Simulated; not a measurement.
# BN: a listed cell, distorted in several ways, part 2 of 2

A set of self-consistent runs on BN under moves of single atoms, further strains and shifts, swapped elements, distortions that keep the symmetry, other functionals, to map its energy surface near the listed cell.

DFT PBEsol, scalar-relativistic, plane waves, PAW. Earlier steps stand in the parts before.

### Step 7. Substitution of an element, cell strained: B → Al

input.yaml reads:

```yaml
crystal:
  lattice:
    - [2.8317891374, 0.0054191159, 0.0161426575]
    - [-1.4029391304, 2.6463725276, -0.000411235]
    - [-0.6949708441, -1.3153221578, 3.5232888337]
  atoms:
    - { symbol: Al, position: [0.9792338335, 0.9717708477, 0.0293093581] }
    - { symbol: "N", position: [0.6689151665, 0.3441131523, 0.9574956419] }
basis:
  ecutwfc: 420
kpoints:
  mp_grid: { grid: [12, 12, 8] }
hamiltonian:
  xc: pbesol
scf:
  occupations: { method: gaussian, width: 0.02 }
output:
  forces: true
  stress: true
  eigenvalues: true
  populations: true
```

Standard output:

```text
Warning: RAYON_NUM_THREADS=1 ignored (pool sized by the plan → 1); use --threads N
Engine: dft, aarch64-unknown-linux-gnu
Pseudopotentials: kind: paw
Pseudopotential: Al, paw, valence charge 3, recommended cutoff 420 eV (normal), Al.paw
Pseudopotential: N, paw, valence charge 5, recommended cutoff 420 eV (normal), N.paw
Functional definition: PBEsol
  exchange = pbesol_x
  correlation = pbesol_c
Crystal: 2 atoms, lattice volume = 26.488 Å³
Basis set: ecut = 420 eV, 517 PW (Γ), exchange–correlation on 40×48×54 points (8 copies of the dense FFT grid, shifted against one another)
Bands: 8, of which v1, the nominal top of the filled ones, is band 4 counted from 1 (3 counted from 0)
Symmetry: 1 space group operations
Space group: P1 (ITA 1), of the structure as read, at distance tolerance 3.0e-5 Å
k-points: 580 of 1152 (time reversal used)
Non-local potential: Al, projectors of the file, l = 0: 2, l = 1: 2, l = 2: 1
Non-local potential: N, projectors of the file, l = 0: 2, l = 1: 2, l = 2: 1
PAW form: soft (Blöchl's): semilocal exchange-correlation on the pseudo side does not see the compensation charge
PAW frozen core: Al, regenerated for the run's functional, and the local potential with it (the file was generated under x = pbe(κ = 0.804, μ = 0.2195149727645171), c = pbe(β = 0.06672455060314922))
PAW frozen core: N, regenerated for the run's functional, and the local potential with it (the file was generated under x = pbe(κ = 0.804, μ = 0.2195149727645171), c = pbe(β = 0.06672455060314922))
PAW one-centre angular grid: Al, 110 points (default); XC on 64 Gauss nodes
PAW one-centre angular grid: N, 110 points (default); XC on 64 Gauss nodes
Initial density: superposition of atomic densities (neutral atoms: chi_scale 0, normalization atom), corrected by the library's trained network
Initial wavefunctions: pseudopotential atomic-orbital guess
Functional: x = pbesol(κ = 0.804, μ = 0.12345679012345678), c = pbesol(β = 0.046)
SCF iter   1: F=—  HF=-903.962799 eV  |F-HF|=—  |Δ(HF+E_count)|=         —  Δρ=9.37e-3  dr2=2.35e-2  ethr=1.77e-3  ⟨swp⟩=6.1  Hψ=38071  notcnv=0
preconditioner: auto → none  [insulator: Δε(μ)=1.539 eV  Ē_g=14.087 eV  σ=0.020 eV  W_gap=1.00  n_scr=2 (ndim 8)  ℏωp=20.4 eV  f_vac=0.000  D(μ)=0.00/eV (n_scr^D=0)  ε∞_Penn≈3.1]
SCF iter   2: F=—  HF=-903.957400 eV  |F-HF|=—  |Δ(HF+E_count)|=   5.40e-3  Δρ=2.81e-3  dr2=1.91e-3  ethr=2.94e-4  ⟨swp⟩=2.0  Hψ=10806  notcnv=0
SCF iter   3: F=—  HF=-903.957079 eV  |F-HF|=—  |Δ(HF+E_count)|=   3.22e-4  Δρ=5.17e-4  dr2=2.46e-5  ethr=2.38e-5  ⟨swp⟩=2.8  Hψ=8816  notcnv=0
SCF iter   4: F=—  HF=-903.957106 eV  |F-HF|=—  |Δ(HF+E_count)|=   2.74e-5  Δρ=4.89e-5  dr2=6.59e-7  ethr=3.08e-7  ⟨swp⟩=2.0  Hψ=6747  notcnv=0
iter 5 did not close the SCF: its close was put off for the readings that it lacked (scf_convergence_deferred on its scf_iter line)
SCF iter   5: F=-903.957106 eV  HF=-903.957106 eV  |F-HF|=4.17e-9  |Δ(HF+E_count)|=   1.46e-7  Δρ=1.07e-5  dr2=1.37e-8  ethr=8.23e-9  ⟨swp⟩=2.4  Hψ=6412  notcnv=0
SCF iter   6: F=-903.957106 eV  HF=-903.957106 eV  |F-HF|=1.01e-9  |Δ(HF+E_count)|=   6.92e-9  Δρ=2.95e-6  dr2=1.48e-9  ethr=1.71e-10  ⟨swp⟩=1.9  Hψ=14754  notcnv=0
SCF 1 converged in 6 iterations: F = -903.957106 eV  dr2 = 1.48e-9
SCF converged after 6 iterations
Free energy (F): -903.957106 eV
Harris-Foulkes:  -903.957106 eV  (|F-HF|=1.01e-9)
Internal energy: -903.957106 eV  (E = F + TS)
E sigma→0 (E₀):  -903.957106 eV
Fermi energy:    5.245558 eV
--- Per-component energies (eV) ---
  E_band       = -6.047135
  E_kinetic    = 161.475640
  E_local      = -315.971087  (includes V_loc(G=0)·N_el)
  E_nonlocal   = 58.427455
  E_hartree    = 110.913764
  E_xc         = -100.687265
  E_vxc        = -107.267859  (∫ρ·V_xc dr)
  E_paw        = -578.960746  (= ΣΔE_a)
  E_vpaw       = -24.538490  (= ΣTr[D̂ρ^β])
  E_aug_tail   = 0.000096  (compensation charges beyond the density's cutoff)
  E_ewald      = -239.202201
  E_core_change = 0.047238  (= ΣΔE_core)
  E_smearing   = -0.000000  (= −TS)
  E_closure    = 0.000000  (closes the sum)
  Σ components = -903.957106   (vs F -903.957106, Δ=0.00e0)
--- Forces (eV/Å), atoms counted from 1 ---
  atom   1  Al     1.19174079     6.37620526     0.26691640
  atom   2  N     -1.19174649    -6.37623126    -0.26696541
  max |Σ_I F_I| component: 4.90e-5 eV/Å
--- Stress (GPa, compression-positive) ---
       26.230855      -9.619668       1.079468
       -9.619636      63.108395      10.119419
        1.079466      10.119361      -4.643072
  P = ⅓ Tr σ = 28.2321 GPa (282.321 kbar)
--- Band table (eV; the first three rows and the last of 580) ---
  k-point 0: bands = ["-10.2632", "2.6997", "3.0440", "4.4073", "6.0782", "14.9032", "16.7935", "17.8236"]
  k-point 1: bands = ["-10.2209", "2.0517", "3.0434", "4.4124", "6.8775", "14.4046", "17.3070", "17.8791"]
  k-point 2: bands = ["-10.1153", "1.0081", "3.0262", "4.4126", "8.3838", "13.5730", "17.3712", "18.4584"]
  k-point 579: bands = ["-8.0980", "-0.6579", "2.4797", "2.9739", "8.0371", "11.2455", "15.0785", "17.4993"]
--- Löwdin populations: 2 sites ---
  site symbol       q [e]
     0     Al      1.8303
     1      N      6.0909
  spilling = 0.009844 (of n_electrons = 8.000000)
```

Wall time 16 s (1 thread of an Arm CPU, shared host); peak memory 0.44 GiB.

Site by site:

```csv
atom,Löwdin electrons
Al1,1.83
N2,6.09
```

### Step 8. Functional and cell changed: LDA

Against the listed cell: strain xx, yy, zz, yz, xz, xy = -0.9, -0.9, -0.9, +0.0, +0.0, +0.0 %.

input.yaml reads:

```yaml
crystal:
  lattice:
    - [2.486471772, 0.0, 0.0]
    - [-1.2359890521, 2.1575154543, 0.0]
    - [-0.6252413599, -1.0787577271, 2.996546156]
  atoms:
    - { symbol: B, position: [0.979643, 0.983499, 0.001806] }
    - { symbol: "N", position: [0.668506, 0.332385, 0.984999] }
basis:
  ecutwfc: 420
kpoints:
  mp_grid: { grid: [14, 14, 14] }
hamiltonian:
  xc: lda
scf:
  occupations: { method: gaussian, width: 0.02 }
output:
  forces: true
  stress: true
  eigenvalues: true
  populations: true
```

Standard output:

```text
Warning: RAYON_NUM_THREADS=1 ignored (pool sized by the plan → 1); use --threads N
[... 7 set-up lines as earlier in the session ...]
Crystal: 2 atoms, lattice volume = 16.075 Å³
Basis set: ecut = 420 eV, 305 PW (Γ)
Bands: 8, of which v1, the nominal top of the filled ones, is band 4 counted from 1 (3 counted from 0)
[... 2 set-up lines as earlier in the session ...]
k-points: 1376 of 2744 (time reversal used)
[... 10 set-up lines as earlier in the session ...]
SCF iter   1: F=—  HF=-526.212881 eV  |F-HF|=—  |Δ(HF+E_count)|=         —  Δρ=8.40e-3  dr2=9.43e-3  ethr=1.77e-3  ⟨swp⟩=4.9  Hψ=73957  notcnv=0
preconditioner: auto → none  [insulator: Δε(μ)=2.500 eV  Ē_g=18.861 eV  σ=0.020 eV  W_gap=1.00  n_scr=2 (ndim 8)  ℏωp=26.2 eV  f_vac=0.000  D(μ)=0.00/eV (n_scr^D=0)  ε∞_Penn≈2.9]
SCF iter   2: F=—  HF=-526.210877 eV  |F-HF|=—  |Δ(HF+E_count)|=   2.00e-3  Δρ=3.88e-3  dr2=1.04e-3  ethr=1.18e-4  ⟨swp⟩=2.3  Hψ=28498  notcnv=0
SCF iter   3: F=—  HF=-526.210586 eV  |F-HF|=—  |Δ(HF+E_count)|=   2.92e-4  Δρ=1.56e-3  dr2=1.56e-4  ethr=1.30e-5  ⟨swp⟩=2.2  Hψ=20695  notcnv=0
SCF iter   4: F=—  HF=-526.210552 eV  |F-HF|=—  |Δ(HF+E_count)|=   3.33e-5  Δρ=2.93e-4  dr2=5.95e-6  ethr=1.95e-6  ⟨swp⟩=1.0  Hψ=11008  notcnv=0
SCF iter   5: F=—  HF=-526.210552 eV  |F-HF|=—  |Δ(HF+E_count)|=   3.80e-7  Δρ=3.05e-5  dr2=7.28e-8  ethr=7.44e-8  ⟨swp⟩=1.9  Hψ=15618  notcnv=0
SCF iter   6: F=-526.210552 eV  HF=-526.210552 eV  |F-HF|=2.28e-9  |Δ(HF+E_count)|=   3.51e-9  Δρ=8.04e-6  dr2=3.95e-9  ethr=9.10e-10  ⟨swp⟩=2.3  Hψ=38427  notcnv=0
SCF 1 converged in 6 iterations: F = -526.210552 eV  dr2 = 3.95e-9
SCF converged after 6 iterations
Free energy (F): -526.210552 eV
Harris-Foulkes:  -526.210552 eV  (|F-HF|=2.28e-9)
Internal energy: -526.210552 eV  (E = F + TS)
E sigma→0 (E₀):  -526.210552 eV
Fermi energy:    7.462902 eV
--- Per-component energies (eV) ---
  E_band       = -11.078124
  E_kinetic    = 184.213494
  E_local      = -300.765967  (includes V_loc(G=0)·N_el)
  E_nonlocal   = 60.202576
  E_hartree    = 91.923983
  E_xc         = -91.440082
  E_vxc        = -114.041521  (∫ρ·V_xc dr)
  E_paw        = -191.898057  (= ΣΔE_a)
  E_vpaw       = -24.534347  (= ΣTr[D̂ρ^β])
  E_aug_tail   = 0.000095  (compensation charges beyond the density's cutoff)
  E_ewald      = -278.572472
  E_core_change = 0.125878  (= ΣΔE_core)
  E_smearing   = -0.000000  (= −TS)
  E_closure    = 0.000000  (closes the sum)
  Σ components = -526.210552   (vs F -526.210552, Δ=0.00e0)
--- Forces (eV/Å), atoms counted from 1 ---
  atom   1  B      1.74824618     2.19116833    -0.59816745
  atom   2  N     -1.74825744    -2.19117520     0.59821110
  max |Σ_I F_I| component: 4.36e-5 eV/Å
--- Stress (GPa, compression-positive) ---
       -4.230025      -5.810967       0.581188
       -5.810966       9.616130       1.266535
        0.581188       1.266534       4.039442
  P = ⅓ Tr σ = 3.1418 GPa (31.418 kbar)
--- Band table (eV; the first three rows and the last of 1376) ---
  k-point 0: bands = ["-12.1424", "2.2178", "3.6472", "5.2925", "11.4532", "16.3986", "18.5348", "19.1346"]
  k-point 1: bands = ["-12.1142", "1.9851", "3.6463", "5.2907", "11.7801", "16.3862", "18.5340", "19.1388"]
  k-point 2: bands = ["-12.0336", "1.3915", "3.6428", "5.2842", "12.6408", "16.3516", "18.5316", "19.1461"]
  k-point 1375: bands = ["-8.4929", "-2.9191", "1.6316", "3.7809", "8.7606", "15.4599", "21.4712", "25.9503"]
--- Löwdin populations: 2 sites ---
  site symbol       q [e]
     0      B      2.6428
     1      N      5.3059
  spilling = 0.006414 (of n_electrons = 8.000000)
```

Run time: 28 s. Hardware: 1 thread of an Arm CPU, shared host; peak memory 0.53 GiB.

Per atom:

```csv
atom,Löwdin electrons
B1,2.64
N2,5.31
```

### Step 9. A single atom displaced

Against the listed cell: atom 2 (N) moved by 0.23 Å.

input.yaml reads:

```yaml
crystal:
  lattice:
    - [2.5080409239, 0.0, 0.0]
    - [-1.2467107647, 2.1762310413, 0.0]
    - [-0.6306650796, -1.0881155206, 3.02254]
  atoms:
    - { symbol: B, position: [0.979643, 0.983499, 0.001806] }
    - { symbol: "N", position: [0.7057263511, 0.3696053511, 1.0594397022] }
basis:
  ecutwfc: 420
kpoints:
  mp_grid: { grid: [14, 14, 14] }
hamiltonian:
  xc: pbesol
scf:
  occupations: { method: gaussian, width: 0.02 }
output:
  forces: true
  stress: true
  eigenvalues: true
  populations: true
```

Standard output:

```text
Warning: RAYON_NUM_THREADS=1 ignored (pool sized by the plan → 1); use --threads N
[... 7 set-up lines as earlier in the session ...]
Crystal: 2 atoms, lattice volume = 16.497 Å³
Basis set: ecut = 420 eV, 321 PW (Γ), exchange–correlation on 36×36×48 points (8 copies of the dense FFT grid, shifted against one another)
Bands: 8, of which v1, the nominal top of the filled ones, is band 4 counted from 1 (3 counted from 0)
[... 2 set-up lines as earlier in the session ...]
k-points: 1376 of 2744 (time reversal used)
[... 10 set-up lines as earlier in the session ...]
SCF iter   1: F=—  HF=-533.473547 eV  |F-HF|=—  |Δ(HF+E_count)|=         —  Δρ=8.13e-3  dr2=8.35e-3  ethr=1.77e-3  ⟨swp⟩=4.9  Hψ=74094  notcnv=0
preconditioner: auto → none  [insulator: Δε(μ)=2.489 eV  Ē_g=18.542 eV  σ=0.020 eV  W_gap=1.00  n_scr=2 (ndim 8)  ℏωp=25.9 eV  f_vac=0.000  D(μ)=0.00/eV (n_scr^D=0)  ε∞_Penn≈2.9]
SCF iter   2: F=—  HF=-533.472073 eV  |F-HF|=—  |Δ(HF+E_count)|=   1.47e-3  Δρ=2.89e-3  dr2=1.04e-3  ethr=1.04e-4  ⟨swp⟩=2.8  Hψ=30860  notcnv=0
SCF iter   3: F=—  HF=-533.471893 eV  |F-HF|=—  |Δ(HF+E_count)|=   1.81e-4  Δρ=1.14e-3  dr2=1.26e-4  ethr=1.29e-5  ⟨swp⟩=2.6  Hψ=21185  notcnv=0
SCF iter   4: F=—  HF=-533.471929 eV  |F-HF|=—  |Δ(HF+E_count)|=   3.65e-5  Δρ=2.36e-4  dr2=5.13e-6  ethr=1.58e-6  ⟨swp⟩=2.0  Hψ=14543  notcnv=0
SCF iter   5: F=—  HF=-533.471936 eV  |F-HF|=—  |Δ(HF+E_count)|=   6.36e-6  Δρ=3.05e-5  dr2=5.38e-8  ethr=6.41e-8  ⟨swp⟩=2.2  Hψ=16182  notcnv=0
SCF iter   6: F=-533.471936 eV  HF=-533.471936 eV  |F-HF|=6.87e-10  |Δ(HF+E_count)|=   1.24e-7  Δρ=2.40e-6  dr2=4.41e-10  ethr=6.73e-10  ⟨swp⟩=2.2  Hψ=38296  notcnv=0
SCF 1 converged in 6 iterations: F = -533.471936 eV  dr2 = 4.41e-10
SCF converged after 6 iterations
Free energy (F): -533.471936 eV
Harris-Foulkes:  -533.471936 eV  (|F-HF|=6.87e-10)
Internal energy: -533.471936 eV  (E = F + TS)
E sigma→0 (E₀):  -533.471936 eV
Fermi energy:    7.352993 eV
--- Per-component energies (eV) ---
  E_band       = -10.672389
  E_kinetic    = 182.082753
  E_local      = -296.441010  (includes V_loc(G=0)·N_el)
  E_nonlocal   = 57.984391
  E_hartree    = 91.076328
  E_xc         = -91.163694
  E_vxc        = -113.620472  (∫ρ·V_xc dr)
  E_paw        = -198.797022  (= ΣΔE_a)
  E_vpaw       = -22.830935  (= ΣTr[D̂ρ^β])
  E_aug_tail   = 0.000094  (compensation charges beyond the density's cutoff)
  E_ewald      = -278.256585
  E_core_change = 0.042810  (= ΣΔE_core)
  E_smearing   = -0.000000  (= −TS)
  E_closure    = 0.000000  (closes the sum)
  Σ components = -533.471936   (vs F -533.471936, Δ=0.00e0)
--- Forces (eV/Å), atoms counted from 1 ---
  atom   1  B      1.58793743     1.96019517     2.00600544
  atom   2  N     -1.58793695    -1.96019655    -2.00600346
  max |Σ_I F_I| component: 1.98e-6 eV/Å
--- Stress (GPa, compression-positive) ---
       -6.858423      -4.434873      -1.636521
       -4.434820       4.146651      -3.903176
       -1.636512      -3.903187       0.649639
  P = ⅓ Tr σ = -0.6874 GPa (-6.874 kbar)
--- Band table (eV; the first three rows and the last of 1376) ---
  k-point 0: bands = ["-12.1502", "2.3594", "3.8183", "5.3882", "10.7683", "16.2148", "18.2084", "18.9523"]
  k-point 1: bands = ["-12.1235", "2.1185", "3.8171", "5.3864", "11.0960", "16.2025", "18.2114", "18.9382"]
  k-point 2: bands = ["-12.0471", "1.5137", "3.8144", "5.3813", "11.9511", "16.1692", "18.2199", "18.9018"]
  k-point 1375: bands = ["-8.5615", "-2.8650", "1.8232", "3.7573", "8.6372", "15.0896", "21.1441", "25.7023"]
--- Löwdin populations: 2 sites ---
  site symbol       q [e]
     0      B      2.6317
     1      N      5.3178
  spilling = 0.006319 (of n_electrons = 8.000000)
```

Wall time 29 s (1 thread of an Arm CPU, shared host); peak memory 0.54 GiB.

Site by site:

```csv
atom,Löwdin electrons
B1,2.63
N2,5.32
```

### Step 10. A change within the space group

What differs from the listed cell: strain xx, yy, zz, yz, xz, xy = -0.2, -0.9, -1.6, -2.0, -0.1, +0.9 %; atoms moved by 0.03 Å root mean square, at most 0.03 Å.

input.yaml reads:

```yaml
crystal:
  lattice:
    - [2.5020216257, 0.0220958405, -0.0019813523]
    - [-1.2245460634, 2.1448779969, -0.0425397193]
    - [-0.6411255877, -1.1439377187, 2.9961678672]
  atoms:
    - { symbol: B, position: [0.9694475368, 0.9864983128, -0.0002551803] }
    - { symbol: "N", position: [0.6787014632, 0.3293856872, 0.9870601803] }
basis:
  ecutwfc: 420
kpoints:
  mp_grid: { grid: [14, 14, 14] }
hamiltonian:
  xc: pbesol
scf:
  occupations: { method: gaussian, width: 0.02 }
output:
  forces: true
  stress: true
  eigenvalues: true
```

Standard output:

```text
Warning: RAYON_NUM_THREADS=1 ignored (pool sized by the plan → 1); use --threads N
[... 7 set-up lines as earlier in the session ...]
Crystal: 2 atoms, lattice volume = 16.033 Å³
Basis set: ecut = 420 eV, 311 PW (Γ), exchange–correlation on 36×36×48 points (8 copies of the dense FFT grid, shifted against one another)
Bands: 8, of which v1, the nominal top of the filled ones, is band 4 counted from 1 (3 counted from 0)
[... 2 set-up lines as earlier in the session ...]
k-points: 1376 of 2744 (time reversal used)
[... 10 set-up lines as earlier in the session ...]
SCF iter   1: F=—  HF=-533.456314 eV  |F-HF|=—  |Δ(HF+E_count)|=         —  Δρ=8.50e-3  dr2=9.83e-3  ethr=1.77e-3  ⟨swp⟩=5.0  Hψ=74683  notcnv=0
preconditioner: auto → none  [insulator: Δε(μ)=2.058 eV  Ē_g=18.930 eV  σ=0.020 eV  W_gap=1.00  n_scr=2 (ndim 8)  ℏωp=26.2 eV  f_vac=0.000  D(μ)=0.00/eV (n_scr^D=0)  ε∞_Penn≈2.9]
SCF iter   2: F=—  HF=-533.454362 eV  |F-HF|=—  |Δ(HF+E_count)|=   1.95e-3  Δρ=2.85e-3  dr2=8.96e-4  ethr=1.23e-4  ⟨swp⟩=2.9  Hψ=31506  notcnv=0
SCF iter   3: F=—  HF=-533.454189 eV  |F-HF|=—  |Δ(HF+E_count)|=   1.74e-4  Δρ=9.26e-4  dr2=7.80e-5  ethr=1.12e-5  ⟨swp⟩=2.3  Hψ=20679  notcnv=0
SCF iter   4: F=—  HF=-533.454238 eV  |F-HF|=—  |Δ(HF+E_count)|=   4.98e-5  Δρ=1.51e-4  dr2=1.49e-6  ethr=9.75e-7  ⟨swp⟩=2.1  Hψ=16139  notcnv=0
iter 5 did not close the SCF: its close was put off for the readings that it lacked (scf_convergence_deferred on its scf_iter line)
SCF iter   5: F=-533.454241 eV  HF=-533.454241 eV  |F-HF|=4.64e-8  |Δ(HF+E_count)|=   2.65e-6  Δρ=1.88e-5  dr2=1.54e-8  ethr=1.87e-8  ⟨swp⟩=2.9  Hψ=16802  notcnv=0
SCF iter   6: F=-533.454241 eV  HF=-533.454241 eV  |F-HF|=2.18e-10  |Δ(HF+E_count)|=   4.94e-8  Δρ=1.05e-6  dr2=7.73e-11  ethr=1.93e-10  ⟨swp⟩=1.9  Hψ=35497  notcnv=0
SCF 1 converged in 6 iterations: F = -533.454241 eV  dr2 = 7.73e-11
SCF converged after 6 iterations
Free energy (F): -533.454241 eV
Harris-Foulkes:  -533.454241 eV  (|F-HF|=2.18e-10)
Internal energy: -533.454241 eV  (E = F + TS)
E sigma→0 (E₀):  -533.454241 eV
Fermi energy:    7.580570 eV
--- Per-component energies (eV) ---
  E_band       = -9.677894
  E_kinetic    = 184.253514
  E_local      = -296.583546  (includes V_loc(G=0)·N_el)
  E_nonlocal   = 58.549633
  E_hartree    = 90.755726
  E_xc         = -91.620919
  E_vxc        = -114.202229  (∫ρ·V_xc dr)
  E_paw        = -199.135188  (= ΣΔE_a)
  E_vpaw       = -23.206866  (= ΣTr[D̂ρ^β])
  E_aug_tail   = 0.000097  (compensation charges beyond the density's cutoff)
  E_ewald      = -279.716368
  E_core_change = 0.042810  (= ΣΔE_core)
  E_smearing   = -0.000000  (= −TS)
  E_closure    = 0.000000  (closes the sum)
  Σ components = -533.454241   (vs F -533.454241, Δ=0.00e0)
--- Forces (eV/Å), atoms counted from 1 ---
  atom   1  B      4.19300345     0.83868379    -0.42534298
  atom   2  N     -4.19300343    -0.83868300     0.42534110
  max |Σ_I F_I| component: 1.88e-6 eV/Å
--- Stress (GPa, compression-positive) ---
        8.013010     -20.781150       2.364541
      -20.781100      19.237480       0.904129
        2.364528       0.904151       6.847284
  P = ⅓ Tr σ = 11.3659 GPa (113.659 kbar)
--- Band table (eV; the first three rows and the last of 1376) ---
  k-point 0: bands = ["-12.0635", "2.5175", "3.4419", "5.9419", "11.7742", "15.8873", "19.5233", "19.6384"]
  k-point 1: bands = ["-12.0347", "2.2781", "3.4435", "5.9398", "12.0969", "15.8727", "19.4237", "19.7421"]
  k-point 2: bands = ["-11.9521", "1.6712", "3.4461", "5.9311", "12.9390", "15.8379", "19.2909", "19.8817"]
  k-point 1375: bands = ["-8.5101", "-2.7696", "2.0943", "4.2655", "8.6557", "15.3036", "22.0078", "26.3017"]
```

Wall time 21 s (1 thread of an Arm CPU, shared host); peak memory 0.55 GiB.

### Step 11. Summary of results

The summary covers parts 1 to 2.

```
step                                               case  energy (meV/atom)  pressure (GPa)  largest force (eV/Å)  gap on the mesh (eV)
   2               a distortion that keeps the symmetry               +0.0             7.8                  6.72                  2.50
   3                   functional and cell changed: LDA                n/a           -15.8                  3.73                  2.16
   4                    a change within the space group              +24.0            45.7                  7.89                  3.48
   5       another functional, on a distorted cell: LDA                n/a             6.5                  6.44                  1.23
   7  substitution of an element, cell strained: B → Al                n/a            28.2                  6.49                  1.67
   8                   functional and cell changed: LDA                n/a             3.1                  2.87                  2.60
   9                            a single atom displaced             -216.9            -0.7                  3.22                  2.57
  10                    a change within the space group             -208.1            11.4                  4.30                  2.15
```

Energies are counted from step 2, with the smearing taken to zero. Other atoms or functionals have another zero of energy (n/a). 

What this shows: Among the distorted cells of the listed formula and level the largest force, 7.89 eV/Å, comes in step 4, shared by 2 atoms. The pressure is 45.7 GPa in the smallest cell and -0.7 GPa in the largest; between them shape and moved atoms count too. Among the distorted cells of the listed formula and level the gap runs from 2.15 eV to 3.48 eV.

These are semilocal Kohn-Sham gaps, which aren't the measured quantity. Such gaps usually fall short of the measured ones.
